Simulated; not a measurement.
# BiS2: from the listed structure to its properties, part 2 of 3

This session takes BiS2 and sets out to find the equilibrium cell and see whether it has a gap, which orbitals make up the states near it and how charge is shared.

DFT LDA, scalar-relativistic, plane waves, PAW.

### Step 4. Second relaxation

File input.yaml:

```yaml
crystal:
  lattice:
    - [7.8315218506, -1.9787721366, 0.0503153285]
    - [7.8315218506, 1.9787721366, 0.0503153285]
    - [-6.8814808944, 0.0, 8.6285390287]
  atoms:
    - { symbol: Bi, position: [0.709155898, 0.709155898, 0.617227924] }
    - { symbol: Bi, position: [0.5985901884, 0.5985901884, 0.8684417793] }
    - { symbol: Bi, position: [0.4014098116, 0.4014098116, 0.1315582207] }
    - { symbol: Bi, position: [0.290844102, 0.290844102, 0.382772076] }
    - { symbol: S, position: [0.6523389296, 0.6523389296, 0.3353927055] }
    - { symbol: S, position: [0.2156085142, 0.2156085142, 0.8475016853] }
    - { symbol: S, position: [0.0764160085, 0.0764160085, 0.0300887111] }
    - { symbol: S, position: [0.7843914858, 0.7843914858, 0.1524983147] }
    - { symbol: S, position: [0.9634217465, 0.9634217465, 0.5526615969] }
    - { symbol: S, position: [0.9235839915, 0.9235839915, 0.9699112889] }
    - { symbol: S, position: [0.3476610704, 0.3476610704, 0.6646072945] }
    - { symbol: S, position: [0.0365782535, 0.0365782535, 0.4473384031] }
basis:
  ecutwfc: 420
kpoints:
  mp_grid: { grid: [8, 8, 4] }
hamiltonian:
  xc: lda
scf:
  occupations: { method: gaussian, width: 0.02 }
output:
  forces: true
  stress: true
  eigenvalues: true
  write_density: true
  write_potential: true
  elf: true
  volumetric_format: npy
relax:
  adjacent_minimum: "off"
  f_tol: 0.005
  max_steps: 80
  cell: { stress_tol: 0.05 }
```

The run is started by

```console
$ dft run input.yaml --threads 8 --pin off --max-ram 22528MiB --backend cpu --events-out ev --progress --plain --runs-dir out
```

Log:

```text
Warning: RAYON_NUM_THREADS=8 ignored (pool sized by the plan → 8); use --threads N
basis.fft_grid_basis auto: the FFT boxes are laid along the combinations [[1, -1, 0], [0, 1, 0], [1, 0, 1]] of the cell's own vectors, 3.958, 8.078 and 8.952 Å long. The dense box has 27×54×60 points. Along the cell's own vectors, as sized, it would have 54×54×75, 2.50 times as many. Of the 4 symmetry operations that the crystal satisfies within crystal.symmetry.tolerance (time reversal apart; of a slab, those that keep its plane) the dense box along the cell's own vectors carries 4, and the one as laid loses 2 of those. basis.fft_grid_basis: typed keeps the cell's own vectors: state it where this run's energies or levels are differenced outside the engine with another run's, or held beside a run that keeps those vectors. Those combinations have planes normal to reciprocal vector 3, as the cell's own vectors have. Each planar average written beside output.write_density, output.write_potential has a row for each plane of the box: 60. The volumetric files lie along those combinations, not along the cell's own vectors: a cube or XSF file states them, and fields.json those of NumPy files.
Engine: dft, x86_64-unknown-linux-gnu
Pseudopotentials: kind: paw
Pseudopotential: Bi, paw, valence charge 15, recommended cutoff 420 eV (normal), Bi.paw
Pseudopotential: S, paw, valence charge 6, recommended cutoff 420 eV (normal), S.paw
Functional definition: SPW92
  exchange = slater_x
  correlation = pw_c
Crystal: 12 atoms, lattice volume = 268.800 Å³
Basis set: ecut = 420 eV, 5287 PW (Γ), FFT grids on a1−a2, a2, a1+a3
Bands: 66, of which v1, the nominal top of the filled ones, is band 54 counted from 1 (53 counted from 0)
Symmetry: 4 space group operations
Space group: C2/m (ITA 12), of the structure as read, at distance tolerance 6.5e-5 Å
k-points: 78 of 256
Non-local potential: Bi, projectors of the file, l = 0: 2, l = 1: 2, l = 2: 2, l = 3: 2
Non-local potential: S, projectors of the file, l = 0: 2, l = 1: 2, l = 2: 2
PAW form: soft (Blöchl's): semilocal exchange-correlation on the pseudo side does not see the compensation charge
PAW frozen core: Bi, regenerated for the run's functional, and the local potential with it (the file was generated under x = pbe(κ = 0.804, μ = 0.2195149727645171), c = pbe(β = 0.06672455060314922))
PAW frozen core: S, regenerated for the run's functional, and the local potential with it (the file was generated under x = pbe(κ = 0.804, μ = 0.2195149727645171), c = pbe(β = 0.06672455060314922))
PAW one-centre angular grid: Bi, 590 points (default); XC on 64 Gauss nodes
PAW one-centre angular grid: S, 110 points (default); XC on 64 Gauss nodes
Initial density: superposition of atomic densities (neutral atoms: chi_scale 0, normalization atom), corrected by the library's trained network
Initial wavefunctions: pseudopotential atomic-orbital guess
Functional: x = slater, c = lda
SCF iter   1: F=—  HF=-55303.489552 eV  |F-HF|=—  |Δ(HF+E_count)|=         —  Δρ=6.64e-3  dr2=1.68e-1  ethr=1.77e-3  ⟨swp⟩=6.1  Hψ=21234  notcnv=0  defer=8
preconditioner: auto → Resta (q_TF=auto, 2.344 Å⁻¹)  ε∞=3.4  [insulator: Δε(μ)=0.814 eV  Ē_g=15.086 eV  σ=0.020 eV  W_gap=1.00  n_scr=60 (ndim 8)  ℏωp=23.5 eV  f_vac=0.000  D(μ)=0.00/eV (n_scr^D=0)  ε∞_Penn≈3.4]
SCF iter   2: F=—  HF=-55303.457008 eV  |F-HF|=—  |Δ(HF+E_count)|=   3.25e-2  Δρ=3.60e-3  dr2=4.59e-2  ethr=1.55e-4  ⟨swp⟩=1.9  Hψ=6130  notcnv=0  defer=278
SCF iter   3: F=—  HF=-55303.444925 eV  |F-HF|=—  |Δ(HF+E_count)|=   1.21e-2  Δρ=4.49e-4  dr2=8.05e-4  ethr=4.25e-5  ⟨swp⟩=2.1  Hψ=6928  notcnv=0  defer=435
SCF iter   4: F=—  HF=-55303.444772 eV  |F-HF|=—  |Δ(HF+E_count)|=   1.52e-4  Δρ=9.65e-5  dr2=2.57e-5  ethr=7.45e-7  ⟨swp⟩=2.0  Hψ=8914  notcnv=0  defer=435
SCF iter   5: F=—  HF=-55303.444943 eV  |F-HF|=—  |Δ(HF+E_count)|=   1.71e-4  Δρ=2.30e-5  dr2=1.50e-6  ethr=2.38e-8  ⟨swp⟩=2.0  Hψ=8992  notcnv=0  defer=435
SCF iter   6: F=—  HF=-55303.444943 eV  |F-HF|=—  |Δ(HF+E_count)|=   2.92e-7  Δρ=4.82e-6  dr2=1.08e-7  ethr=9.26e-11  ⟨swp⟩=15.2  Hψ=44536  notcnv=0
SCF iter   7: F=-55303.444943 eV  HF=-55303.444943 eV  |F-HF|=6.72e-9  |Δ(HF+E_count)|=   5.49e-9  Δρ=1.49e-6  dr2=1.17e-8  ethr=9.26e-11  ⟨swp⟩=8.7  Hψ=33112  notcnv=0
SCF 1 converged in 7 iterations: F = -55303.444943 eV  dr2 = 1.17e-8
relax step   1: F+E_penalty+E_count = -55303.44494325 eV  Δ(F+E_penalty+E_count) = +0.000e0 eV  max|allowed force component| = 3.178e-3 eV/Å  Δτ_max = 0.0000 Å  P = -0.002 GPa  Ω = 268.800 Å³  (7 SCF iters, dr2 threshold 1.00e-7 eV, accepted)
Initial density: handed on by an earlier stage of this run
Initial wavefunctions: pseudopotential atomic-orbital guess (no wavefunctions were taken with the density)
iter 1 solved again at ethr=1.54e-7 eV; its pass at ethr=3.10e-3 eV (dr2=1.66e-4 eV) is discarded
SCF iter   1: F=—  HF=-55303.444777 eV  |F-HF|=—  |Δ(HF+E_count)|=         —  Δρ=1.67e-6  dr2=1.31e-8  ethr=1.54e-7  ⟨swp⟩=3.4  Hψ=36846  notcnv=0
eigensolver tolerance schedule: the retry pair's looser diagonalisation over-reported the residual by 12693.39 of it (diagonalisation noise at 1.71 of the residual, at the tolerance the schedule requests for it); recorded, not acted on — ethr = c·dr2/N_el stays at c = 1.0e-1
preconditioner: auto → Resta (q_TF=auto, 2.344 Å⁻¹)  ε∞=3.4  [insulator: Δε(μ)=0.909 eV  Ē_g=15.079 eV  σ=0.020 eV  W_gap=1.00  n_scr=60 (ndim 8)  ℏωp=23.5 eV  f_vac=0.000  D(μ)=0.00/eV (n_scr^D=0)  ε∞_Penn≈3.4]
SCF iter   2: F=—  HF=-55303.444943 eV  |F-HF|=—  |Δ(HF+E_count)|=   1.66e-4  Δρ=8.60e-7  dr2=2.55e-9  ethr=1.21e-11  ⟨swp⟩=4.3  Hψ=14682  notcnv=0
SCF iter   3: F=—  HF=-55303.444943 eV  |F-HF|=—  |Δ(HF+E_count)|=  1.09e-10  Δρ=3.25e-7  dr2=4.46e-10  ethr=2.36e-12  ⟨swp⟩=2.3  Hψ=8664  notcnv=0
iter 4 did not close the SCF: its close was put off for the readings that it lacked (scf_convergence_deferred on its scf_iter line)
SCF iter   4: F=-55303.444943 eV  HF=-55303.444943 eV  |F-HF|=0.00e0  |Δ(HF+E_count)|=  9.46e-11  Δρ=1.14e-7  dr2=5.60e-11  ethr=1.00e-12  ⟨swp⟩=1.0  Hψ=5148  notcnv=0
iter 5 did not close the SCF: its close was put off for the readings that it lacked (scf_convergence_deferred on its scf_iter line)
SCF iter   5: F=-55303.444943 eV  HF=-55303.444943 eV  |F-HF|=1.46e-11  |Δ(HF+E_count)|=  2.18e-11  Δρ=4.02e-8  dr2=2.72e-12  ethr=1.00e-12  ⟨swp⟩=1.0  Hψ=5148  notcnv=0
iter 6 did not close the SCF: its close was put off for the readings that it lacked (scf_convergence_deferred on its scf_iter line)
SCF iter   6: F=-55303.444943 eV  HF=-55303.444943 eV  |F-HF|=7.28e-12  |Δ(HF+E_count)|=  7.28e-12  Δρ=1.39e-8  dr2=3.26e-13  ethr=1.00e-12  ⟨swp⟩=1.0  Hψ=5148  notcnv=0
iter 7 did not close the SCF: its close was put off for the readings that it lacked (scf_convergence_deferred on its scf_iter line)
SCF iter   7: F=-55303.444943 eV  HF=-55303.444943 eV  |F-HF|=7.28e-12  |Δ(HF+E_count)|=  7.28e-12  Δρ=1.09e-9  dr2=3.59e-15  ethr=1.00e-12  ⟨swp⟩=1.0  Hψ=5148  notcnv=0
SCF iter   8: F=-55303.444943 eV  HF=-55303.444943 eV  |F-HF|=7.28e-12  |Δ(HF+E_count)|=  1.46e-11  Δρ=7.60e-10  dr2=1.10e-15  ethr=1.00e-12  ⟨swp⟩=3.2  Hψ=17109  notcnv=0
SCF 2 converged in 8 iterations: F = -55303.444943 eV  dr2 = 1.10e-15
relax step   2: F+E_penalty+E_count = -55303.44494325 eV  Δ(F+E_penalty+E_count) = -5.472e-9 eV  max|allowed force component| = 3.170e-3 eV/Å  Δτ_max = 0.0000 Å  P = -0.002 GPa  Ω = 268.800 Å³  stress off target by 1.44e-2 GPa  SCF on the basis re-selected at this cell (its energy is not comparable with the rows above)  (8 SCF iters)
basis re-selected at this cell: Δ(F+E_penalty+E_count) = -5.472e-9 eV, ΔP = -0.000 GPa vs the last step (what re-selecting the basis moved, of the pressure what is left beyond the Pulay correction that the steps carried, after the strain that the cell walked since its last selection, with what the two solves' SCF thresholds leave and, on support functions, any second-order correction that the steps lacked; it is no measure of the basis error at this ecutwfc). This SCF's stress stands 1.44e-2 GPa from its target on what of the cell is left free (relax.cell.stress_tol is 5.00e-2 GPa) and its largest allowed force component is 3.17e-3 eV/Å (relax.f_tol is 5.00e-3 eV/Å): within both
SCF converged after 8 iterations
Free energy (F): -55303.444943 eV
Harris-Foulkes:  -55303.444943 eV  (|F-HF|=7.28e-12)
Internal energy: -55303.444943 eV  (E = F + TS)
E sigma→0 (E₀):  -55303.444943 eV
Fermi energy:    9.200827 eV
--- Per-component energies (eV) ---
  E_band       = -380.506632
  E_kinetic    = 2067.318309
  E_local      = -7028.355873  (includes V_loc(G=0)·N_el)
  E_nonlocal   = 2503.078297
  E_hartree    = 2281.966461
  E_xc         = -1376.688784
  E_vxc        = -1285.863611  (∫ρ·V_xc dr)
  E_paw        = -45960.693569  (= ΣΔE_a)
  E_vpaw       = -1200.614597  (= ΣTr[D̂ρ^β])
  E_aug_tail   = -0.002081  (compensation charges beyond the density's cutoff)
  E_ewald      = -7791.273744
  E_core_change = 1.206041  (= ΣΔE_core)
  E_smearing   = -0.000000  (= −TS)
  E_closure    = 0.000000  (closes the sum)
  Σ components = -55303.444943   (vs F -55303.444943, Δ=0.00e0)
--- Forces (eV/Å), atoms counted from 1 ---
  atom   1  Bi     0.00297916     0.00000000     0.00316983
  atom   2  Bi     0.00033605     0.00000000     0.00305054
  atom   3  Bi    -0.00033605     0.00000000    -0.00305054
  atom   4  Bi    -0.00297916     0.00000000    -0.00316983
  atom   5  S     -0.00128414     0.00000000    -0.00016463
  atom   6  S      0.00017338     0.00000000    -0.00041818
  atom   7  S      0.00257590     0.00000000    -0.00011873
  atom   8  S     -0.00017338     0.00000000     0.00041818
  atom   9  S      0.00287370     0.00000000     0.00103342
  atom  10  S     -0.00257590     0.00000000     0.00011873
  atom  11  S      0.00128414     0.00000000     0.00016463
  atom  12  S     -0.00287370     0.00000000    -0.00103342
  max |Σ_I F_I| component: 0.00e0 eV/Å
--- Stress (GPa, compression-positive) ---
       -0.007950      -0.000000       0.010906
       -0.000000      -0.003646       0.000000
        0.010906       0.000000       0.004131
  P = ⅓ Tr σ = -0.0025 GPa (-0.025 kbar)
--- Band table (eV; the first three rows and the last of 78) ---
  k-point 0: bands = ["-14.1347", "-14.1283", "-14.1087", "-14.1086", "-14.1065", "-14.0992", "-14.0931", "-14.0830", "-14.0821", "-14.0798", "-14.0768", "-14.0724", "-14.0680", "-14.0673", "-14.0623", "-14.0618", "-14.0519", "-14.0419", "-14.0407", "-14.0291", "-6.7515", "-6.1971", "-4.9144", "-4.7944", "-4.0262", "-3.8531", "-3.1540", "-2.9337", "-1.0827", "-0.7003", "-0.2233", "0.4395", "3.0418", "3.8845", "4.1216", "4.1983", "4.9284", "5.2177", "5.3584", "5.4567", "5.6916", "5.7795", "5.9661", "6.3266", "6.4312", "6.9243", "7.0501", "7.3744", "7.7043", "7.7890", "7.8329", "8.2527", "8.5202", "8.6698", "9.9045", "10.0168", "10.4718", "10.7631", "11.1344", "11.3049", "11.3941", "11.6100", "11.8567", "11.9797", "12.0024", "12.0601"]
  k-point 1: bands = ["-14.1346", "-14.1283", "-14.1087", "-14.1086", "-14.1059", "-14.1009", "-14.0924", "-14.0830", "-14.0818", "-14.0798", "-14.0771", "-14.0724", "-14.0681", "-14.0673", "-14.0623", "-14.0615", "-14.0516", "-14.0418", "-14.0409", "-14.0291", "-6.6967", "-6.2679", "-4.9611", "-4.8623", "-3.8534", "-3.7238", "-3.1973", "-3.0856", "-0.9298", "-0.5620", "-0.3827", "0.2980", "3.0112", "3.4641", "4.0303", "4.5386", "4.9690", "5.1153", "5.2316", "5.6350", "5.8727", "6.0788", "6.1695", "6.3794", "6.7644", "6.9293", "6.9914", "7.2598", "7.3213", "7.6119", "7.9725", "8.2449", "8.2770", "8.4837", "9.8189", "10.3336", "10.6662", "10.8172", "10.8952", "11.1625", "11.2296", "11.7331", "11.9126", "12.0752", "12.1050", "12.1945"]
  k-point 2: bands = ["-14.1346", "-14.1283", "-14.1087", "-14.1086", "-14.1045", "-14.1031", "-14.0917", "-14.0831", "-14.0815", "-14.0798", "-14.0774", "-14.0724", "-14.0682", "-14.0673", "-14.0622", "-14.0612", "-14.0513", "-14.0418", "-14.0412", "-14.0291", "-6.6121", "-6.3702", "-4.9761", "-4.9342", "-3.7064", "-3.4825", "-3.2924", "-3.2825", "-0.7206", "-0.6560", "-0.2283", "0.0054", "2.9693", "3.3093", "3.9882", "4.2393", "5.0699", "5.1349", "5.8194", "5.8250", "5.9656", "5.9681", "6.2319", "6.7036", "6.9327", "6.9641", "7.0093", "7.0584", "7.1861", "7.6113", "7.7095", "7.7674", "8.3087", "8.4404", "9.9753", "10.2404", "10.6356", "10.9586", "11.0114", "11.0471", "11.3848", "11.4331", "12.0373", "12.0444", "12.2360", "12.2915"]
  k-point 77: bands = ["-14.1347", "-14.1284", "-14.1090", "-14.1084", "-14.1051", "-14.0983", "-14.0966", "-14.0830", "-14.0821", "-14.0797", "-14.0766", "-14.0724", "-14.0681", "-14.0674", "-14.0620", "-14.0610", "-14.0518", "-14.0418", "-14.0404", "-14.0291", "-6.4965", "-6.2680", "-5.3707", "-5.2958", "-3.6129", "-3.5342", "-2.3093", "-2.2671", "-1.8953", "-1.8339", "0.0835", "0.1810", "3.7636", "4.1721", "4.4362", "4.4583", "4.5891", "4.7867", "4.8085", "4.9881", "5.9764", "6.1146", "6.4881", "6.4981", "6.6103", "7.0763", "7.1418", "7.2312", "7.3436", "7.5827", "7.6250", "7.6586", "8.1728", "8.2695", "10.0939", "10.4010", "10.5955", "10.8531", "11.3306", "11.4370", "11.6549", "11.7713", "12.0645", "12.1596", "12.1810", "12.3671"]
--- Relaxed structure (1 steps of the walk, 1 accepted, 1 SCFs on fresh bases) ---
  F+E_penalty+E_count = -55303.44494325 eV   max|allowed force component| = 3.170e-3 eV/Å   (the final SCF, on the basis selected at the relaxed cell)
  cell:  # Å, volume = 268.7997 Å³
    - [7.8315218506, -1.9787721366, 0.0503153285]
    - [7.8315218506, 1.9787721366, 0.0503153285]
    - [-6.8814808944, 0.0, 8.6285390287]
  atoms:
    - { symbol: Bi, position: [0.7091558980000001, 0.7091558980000001, 0.6172279240000001] }
    - { symbol: Bi, position: [0.5985901884000001, 0.5985901884000001, 0.8684417793000001] }
    - { symbol: Bi, position: [0.4014098116, 0.4014098116, 0.1315582207] }
    - { symbol: Bi, position: [0.290844102, 0.290844102, 0.38277207600000007] }
    - { symbol: S, position: [0.6523389296, 0.6523389296, 0.33539270550000005] }
    - { symbol: S, position: [0.21560851420000002, 0.21560851420000002, 0.8475016853] }
    - { symbol: S, position: [0.0764160085, 0.0764160085, 0.030088711100000002] }
    - { symbol: S, position: [0.7843914858, 0.7843914858, 0.15249831470000003] }
    - { symbol: S, position: [0.9634217465, 0.9634217465, 0.5526615969] }
    - { symbol: S, position: [0.9235839915000003, 0.9235839915000003, 0.9699112889000002] }
    - { symbol: S, position: [0.3476610704000001, 0.3476610704000001, 0.6646072945000001] }
    - { symbol: S, position: [0.036578253500000046, 0.036578253500000046, 0.44733840310000006] }
```

Wall time 22 s (8 threads of Intel Xeon Platinum 8488C (Sapphire Rapids), shared host); peak memory 1.7 GiB.

The steps of the relaxation:

| step | energy from step 1 (eV/cell) | largest force component (eV/Å) | pressure (GPa) | volume (Å³) |
| --- | --- | --- | --- | --- |
| 1 | 0.0000 | 0.0032 | 0.00 | 268.80 |
| 2 | 0.0000 | 0.0032 | 0.00 | 268.80 |

Step 1 is the start. Step 2 repeats the geometry before it on a plane-wave basis chosen anew for that cell, so its energy need not be comparable with the rows above.

Lengths and angles in the start's conventional setting:

|  | before | after | change |
| --- | --- | --- | --- |
| a (Å) | 15.663 | 15.663 | 0.0 % |
| b (Å) | 3.958 | 3.958 | 0.0 % |
| c (Å) | 11.037 | 11.037 | 0.0 % |
| volume (Å³/atom) | 22.40 | 22.40 | 0.0 % |
| shortest distance (Å) | 2.051 | 2.051 | 0.0 % |
| space group (0.01 Å) | C2/m | C2/m | same |

The run keeps the 4 symmetry operations of the start, so it could not have lowered the symmetry.

The maps below are laid out on this run's own conventional cell (a, b, c = 15.663, 3.958, 11.037 Å).

Density in a lattice plane of the grid's cell (edges 15.66 and 11.04 Å, at 0.000 of the third edge), which holds Bi and S.

Values in e/Å³, 8 rows by 12 columns:
```
0.15 0.09 0.57 1.00 0.07 0.04 0.09 6.75 0.62 0.04 0.32 0.50
0.04 0.10 0.71 0.12 0.34 0.70 0.27 0.35 0.06 0.35 0.11 0.03
1.19 0.13 0.08 0.23 0.84 0.15 0.04 0.03 2.55 3.95 0.06 0.11
0.95 1.17 0.06 0.16 0.60 0.11 0.03 0.11 0.60 0.16 0.06 1.17
1.19 0.11 0.06 3.95 2.55 0.03 0.04 0.15 0.84 0.23 0.08 0.13
0.04 0.03 0.11 0.35 0.06 0.35 0.27 0.70 0.34 0.12 0.71 0.10
0.15 0.50 0.32 0.04 0.62 6.75 0.09 0.04 0.07 1.00 0.57 0.09
0.99 0.96 0.07 0.17 0.47 0.10 0.02 0.10 0.47 0.17 0.07 0.96
```
Columns run along the first of these edges and rows up along the second, over one cell in 12 and 8 even steps from the bottom left corner. Atoms in the plane (fractional): Bi at (0.71, 0.62), Bi at (0.60, 0.87), Bi at (0.40, 0.13), Bi at (0.29, 0.38), S at (0.65, 0.34), S at (0.22, 0.85), S at (0.08, 0.03), S at (0.78, 0.15), S at (0.96, 0.55), S at (0.92, 0.97), S at (0.35, 0.66), S at (0.04, 0.45).

ELF in the same plane.

Ten even steps from '0' (0.01) to '9' (0.92):
```
697038893000024241004857
320390670011242230007971
000789802894355300111000
341474058692342025541000
981000480860000350230008
566721689400001421300171
858800333310001333300885
517100312410000498612766
980003205300006808400018
300014552024329685047414
000011100355349820898700
317970003224211007609302
675840014242000039883079
834700343210001234300743
```
Columns run along the first of these edges and rows up along the second, over one cell in 24 and 14 even steps from the bottom left corner. Atoms in the plane (fractional): Bi at (0.71, 0.62), Bi at (0.60, 0.87), Bi at (0.40, 0.13), Bi at (0.29, 0.38), S at (0.65, 0.34), S at (0.22, 0.85), S at (0.08, 0.03), S at (0.78, 0.15), S at (0.96, 0.55), S at (0.92, 0.97), S at (0.35, 0.66), S at (0.04, 0.45).

Both are smooth fields of the valence electrons: close to the nuclei they are not physical.

Maxima of ELF outside the ion cores: 0.93 in the shell around S, 0.8 Å from S; 0.92 beside S, off the lines to its neighbours, 0.8 Å from S; 0.81 on the S–S line, 1.0 Å from S.

(Part 2 of 3 ends here.)
